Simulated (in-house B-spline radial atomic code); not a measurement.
**Es⁹⁷⁺: excited configurations in jj coupling**

How much energy does it take to promote electrons of Es⁹⁷⁺ to other shells? Each configuration is solved by itself and compared with the reference.

The numbers are computed with in-house B-spline radial atomic code version 1 (Dirac-Hartree-Fock, average of configuration, Fermi nucleus, basis-set limit), except any that are marked as measured or tabulated.

## 1. Starting point

```
element       : einsteinium (Z = 99)
charge        : +97
electrons     : 2
configuration : 1s2
Hamiltonian   : Dirac-Coulomb
nucleus       : Fermi, rms radius 5.850 fm
```

Input settings:

```ini
Z = 99
electrons = 2.0
configuration = 1s2
hamiltonian = dirac
method = hf
spin_polarised = False
nucleus = fermi
rms_radius = 5.850476623640732
mass_number = 252
atomic_mass = 252.082979173
speed_of_light = 137.035999084
```

The reference is known from an earlier run: -11479.515874 hartree in all. Up to eight levels, counted from the top:

```
orbital  occupation  energy (eV)  <r> (bohr)
  1s1/2           2    -155103.9     0.01214
```

## 2. Configuration 1s1 5g+1

In configurations, a minus sign after the shell means j = l − 1/2 and a plus sign j = l + 1/2; the count of electrons follows.

The settings differ from step 1 so:

```diff
@@ -2,3 +2,3 @@
 electrons = 2.0
-configuration = 1s2
+configuration = 1s1 5g+1
 hamiltonian = dirac
```

Main fields of the result record, rounded:

```text
{
  "status": "converged",
  "iterations": 3,
  "energy [hartree]": {"total": -5972.72813509, "kinetic": 8438.66440159, "nuclear": -14415.353258, "coulomb": 3.96072154958, "exact_exchange": -2.11037871622e-07},
  "breit [hartree]": {"gaunt": 1.41598e-07, "retardation": -4.78562e-08, "frequency_dependence": 3.827443e-08},
  "qed [hartree]": {"self_energy": 17.7195, "uehling": -5.267431, "wichmann_kroll": 0.3028561},
  "recoil [hartree]": 0.01299778,
  "total_with_corrections [hartree]": -5959.96020891,
  "orbitals [hartree, bohr; first row names the columns]": [
    ["name", "occ", "eps", "<r>"],
    ["1s1/2", 1.0, -5775.6949, 0.012075],
    ["5g9/2", 1.0, -193.07253, 0.27799]
  ],
  "sum_r [bohr^k]": {"-1": 145.7167, "1": 0.2900643, "2": 0.08457648},
  "energy_minus_base [hartree]": 5506.78774,
  "energy_minus_base_with_corrections [hartree]": 5478.58995
}
```

It took 0.11 s on 1 thread, shared host.

energy_minus_base is the energy less that of the reference run.

## 3. Run with 1s1 5d-1

The settings differ from step 2 so:

```diff
@@ -2,3 +2,3 @@
 electrons = 2.0
-configuration = 1s1 5g+1
+configuration = 1s1 5d-1
 hamiltonian = dirac
```

Result record:

```text
{
  "status": "converged",
  "iterations": 5,
  "energy [hartree]": {"total": -5979.09666881, "kinetic": 8458.77591914, "nuclear": -14442.097108, "coulomb": 4.22629081586, "exact_exchange": -0.00177076955088},
  "breit [hartree]": {"gaunt": 0.004556829, "retardation": -0.0004864102, "frequency_dependence": 0.000959648},
  "qed [hartree]": {"self_energy": 17.7218, "uehling": -5.267444, "wichmann_kroll": 0.3028596},
  "recoil [hartree]": 0.01301164,
  "total_with_corrections [hartree]": -5966.3214079,
  "orbitals [hartree, bohr; first row names the columns]": [
    ["name", "occ", "eps", "<r>"],
    ["1s1/2", 1.0, -5775.4311, 0.012075],
    ["5d3/2", 1.0, -199.44106, 0.33616]
  ],
  "sum_r [bohr^k]": {"-1": 145.9869, "1": 0.3482399, "2": 0.1290183},
  "energy_minus_base [hartree]": 5500.4192,
  "energy_minus_base_with_corrections [hartree]": 5472.22875
}
```

Wall time 0.13 s (1 thread, shared host).

## 4. 1s1 3d+1

The settings differ from step 3 so:

```diff
@@ -2,3 +2,3 @@
 electrons = 2.0
-configuration = 1s1 5d-1
+configuration = 1s1 3d+1
 hamiltonian = dirac
```

Result record:

```text
{
  "status": "converged",
  "iterations": 5,
  "energy [hartree]": {"total": -6321.02699349, "kinetic": 8801.01070326, "nuclear": -15133.2378549, "coulomb": 11.2073406603, "exact_exchange": -0.00718246898647},
  "breit [hartree]": {"gaunt": 0.005788922, "retardation": -0.001863305, "frequency_dependence": 0.0007992055},
  "qed [hartree]": {"self_energy": 17.7559, "uehling": -5.267405, "wichmann_kroll": 0.3028577},
  "recoil [hartree]": 0.01375574,
  "total_with_corrections [hartree]": -6308.21715986,
  "orbitals [hartree, bohr; first row names the columns]": [
    ["name", "occ", "eps", "<r>"],
    ["1s1/2", 1.0, -5768.4555, 0.012075],
    ["3d5/2", 1.0, -541.37138, 0.10449]
  ],
  "sum_r [bohr^k]": {"-1": 152.9681, "1": 0.1165657, "2": 0.01272449},
  "energy_minus_base [hartree]": 5158.48888,
  "energy_minus_base_with_corrections [hartree]": 5130.333
}
```

Wall time 0.15 s (1 thread, shared host).

## 5. Configuration 1s1 4p+1

The settings differ from step 4 so:

```diff
@@ -2,3 +2,3 @@
 electrons = 2.0
-configuration = 1s1 3d+1
+configuration = 1s1 4p+1
 hamiltonian = dirac
```

Result record:

```text
{
  "status": "converged",
  "iterations": 5,
  "energy [hartree]": {"total": -6092.8343465, "kinetic": 8584.380393, "nuclear": -14683.705695, "coulomb": 6.57987211955, "exact_exchange": -0.0889165910815},
  "breit [hartree]": {"gaunt": 0.1042603, "retardation": -0.03158124, "frequency_dependence": -0.02070853},
  "qed [hartree]": {"self_energy": 17.78788, "uehling": -5.268322, "wichmann_kroll": 0.3029798},
  "recoil [hartree]": 0.0131558,
  "total_with_corrections [hartree]": -6079.94667992,
  "orbitals [hartree, bohr; first row names the columns]": [
    ["name", "occ", "eps", "<r>"],
    ["1s1/2", 1.0, -5773.1646, 0.012075],
    ["4p3/2", 1.0, -313.17875, 0.22285]
  ],
  "sum_r [bohr^k]": {"-1": 148.4273, "1": 0.2349252, "2": 0.0568998},
  "energy_minus_base [hartree]": 5386.68153,
  "energy_minus_base_with_corrections [hartree]": 5358.60348
}
```

It took 0.13 s on 1 thread, shared host.

Radial density 4πr²n(r) and radial functions P(r) = rR(r):

```
r (bohr)      4πr²n   1s1/2    4p3/2
0.000982      13.43  3.3815   0.0127
 0.00140      20.34  4.1570   0.0241
 0.00198      29.45  4.9977   0.0446
 0.00282      40.83  5.8819   0.0826
 0.00401      52.67  6.6776   0.1495
 0.00569      61.47  7.2103   0.2623
 0.00809      62.46  7.2595   0.4434
  0.0115      52.18  6.6129   0.7047
  0.0163      33.52  5.2393   1.0162
  0.0232      15.20  3.3823   1.2579
  0.0330      4.615  1.6383   1.1474
  0.0469     0.5508  0.5287   0.3624
  0.0666     0.9657  0.0961  -0.9725
  0.0947      2.801  0.0076  -1.6669
   0.135    0.08721  0.0002  -0.2198
   0.191      4.474  0.0000   2.1152
   0.272      4.881  0.0000   2.2067
   0.386     0.4900  0.0000   0.6985
   0.549   0.003304  0.0000   0.0573
   0.780  6.416e-07  0.0000   0.0008
```

Clear maxima of the radial density (full grid of the record): 0.0068, 0.095, 0.23 bohr.

X-ray form factor of the spherical density:

```
sinθ/λ (1/Å)  f (electrons)
           0          2.000
         0.1          1.996
         0.2          1.983
         0.3          1.963
         0.4          1.935
         0.6          1.858
         0.8          1.760
           1          1.647
         1.4          1.410
         1.8          1.204
         2.5          1.008
           4          1.038
           6          0.981
```

## 6. Energies above the reference

| net move | configuration | energy above the reference (eV) | with Breit, QED, recoil (eV) | largest <r> (bohr) |
| --- | --- | --- | --- | --- |
| 1s → 3d5/2 | 1s1 3d+1 | 140369.6 | 139603.5 | 0.104 |
| 1s → 4p3/2 | 1s1 4p+1 | 146579.1 | 145815.0 | 0.223 |
| 1s → 5d3/2 | 1s1 5d-1 | 149674.0 | 148906.9 | 0.336 |
| 1s → 5g9/2 | 1s1 5g+1 | 149847.3 | 149080.0 | 0.278 |

**Reading.** The lowest of them is 1s → 3d5/2 at 140369.6 eV and the highest 1s → 5g9/2 at 149847.3 eV. These are averages over configurations, without correlation, not spectroscopic levels.

Members of this set that are not shown: 1 did not converge.
